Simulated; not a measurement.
**YSiNi4: elastic constants**

The task, for YSiNi4: relax the cell, relax to small forces and stress and compute the elastic constants.

Computed with an electronic-structure code (DFT PBEsol, scalar-relativistic, plane waves, PAW, unless a step's input says otherwise).

### Step 1. The starting structure

Symmetry: Cmmm, No. 65, orthorhombic system. Conventional cell: a = 5.026 Å, b = 8.118 Å, c = 3.909 Å, α = 90.00°, β = 90.00°, γ = 90.00°. Around Y (site symmetry mmm) lie 14 Ni at 2.77 to 3.09 Å and 4 Si at 3.18 Å. Around Si (site symmetry mmm) lie 8 Ni at 2.34 to 2.39 Å and 4 Y at 3.18 Å. Ni (site symmetry m2m) is surrounded by 2 Si at 2.34 Å and 5 Ni at 2.44 to 2.58 Å. Around Ni (site symmetry 2/m) lie 2 Si at 2.39 Å and 6 Ni at 2.44 to 2.51 Å.

As a file:

```
CELL_PARAMETERS angstrom
2.51277 -4.05912 0.00000
2.51277 4.05912 0.00000
0.00000 0.00000 3.90878
ATOMIC_POSITIONS crystal
Y 0.00000 0.00000 0.00000
Si 0.50000 0.50000 0.50000
Ni 0.34125 0.65875 0.00000
Ni 0.65875 0.34125 0.00000
Ni 0.50000 0.00000 0.50000
Ni 0.00000 0.50000 0.50000
```

The structure comes from the Materials Project (structure only).

### Step 2. Quick check of gap, pressure and forces

input.yaml reads:

```yaml
crystal:
  lattice:
    - [2.51277275, -4.05912275, 0.0]
    - [2.51277275, 4.05912275, 0.0]
    - [0.0, 0.0, 3.90877898]
  atoms:
    - { symbol: "Y", position: [0.0, 0.0, 0.0] }
    - { symbol: Si, position: [0.5, 0.5, 0.5] }
    - { symbol: Ni, position: [0.34125119, 0.65874881, 0.0] }
    - { symbol: Ni, position: [0.65874881, 0.34125119, 0.0] }
    - { symbol: Ni, position: [0.5, 0.0, 0.5] }
    - { symbol: Ni, position: [0.0, 0.5, 0.5] }
basis:
  ecutwfc: 420
kpoints:
  mp_grid: { grid: [4, 4, 6] }
hamiltonian:
  xc: pbesol
scf:
  occupations: { method: gaussian, width: 0.1 }
output:
  forces: true
  stress: true
  eigenvalues: true
```

The run is started by

```
$ dft run input.yaml --threads 2 --pin off --max-ram 5120MiB --backend cpu --events-out ev --progress --plain --runs-dir out
```

Output, shortened:

```text
Warning: RAYON_NUM_THREADS=2 ignored (pool sized by the plan → 2); use --threads N
[...]
Pseudopotentials: kind: paw
Pseudopotential: Y, paw, valence charge 11, recommended cutoff 420 eV (normal), Y.paw
Pseudopotential: Si, paw, valence charge 4, recommended cutoff 420 eV (normal), Si.paw
Pseudopotential: Ni, paw, valence charge 18, recommended cutoff 420 eV (normal), Ni.paw
Functional definition: PBEsol
[...]
Crystal: 6 atoms, lattice volume = 79.736 Å³
Basis set: ecut = 420 eV, 1577 PW (Γ), exchange–correlation on 64×64×54 points (8 copies of the dense FFT grid, shifted against one another)
Bands: 53, of which v1, the nominal top of the filled ones, is band 44 counted from 1 (43 counted from 0)
Symmetry: 8 space group operations
[...]
SCF converged after 8 iterations
Free energy (F): -27640.324645 eV
[...]
E sigma→0 (E₀):  -27640.313032 eV
Entropy (-TS):   -0.023225 eV (-3.871 meV/atom)
Fermi energy:    15.596661 eV
[...]
--- Forces (eV/Å), atoms counted from 1 ---
  atom   1  Y     -0.00000000     0.00000000     0.00000000
  atom   2  Si     0.00000000     0.00000000     0.00000000
  atom   3  Ni     0.00000000    -0.04208407     0.00000000
  atom   4  Ni     0.00000000     0.04208407     0.00000000
  atom   5  Ni     0.00000000    -0.00000000     0.00000000
  atom   6  Ni     0.00000000     0.00000000     0.00000000
[...]
--- Stress (GPa, compression-positive) ---
       -2.321472       0.000000       0.000000
        0.000000      -1.308852       0.000000
        0.000000       0.000000      -2.069307
  P = ⅓ Tr σ = -1.8999 GPa (-18.999 kbar)
--- Band table (eV; the first three rows and the last of 28) ---
[...]
```

Wall time 4.5 s (2 threads of Arm Neoverse V2, shared host); peak memory 0.42 GiB.

Read-out: pressure -1.9 GPa, largest force 0.04 eV/Å, gap on this mesh none (metal). By this gap the next run takes a mesh of 8×8×10.

[end of part 1 of 4]
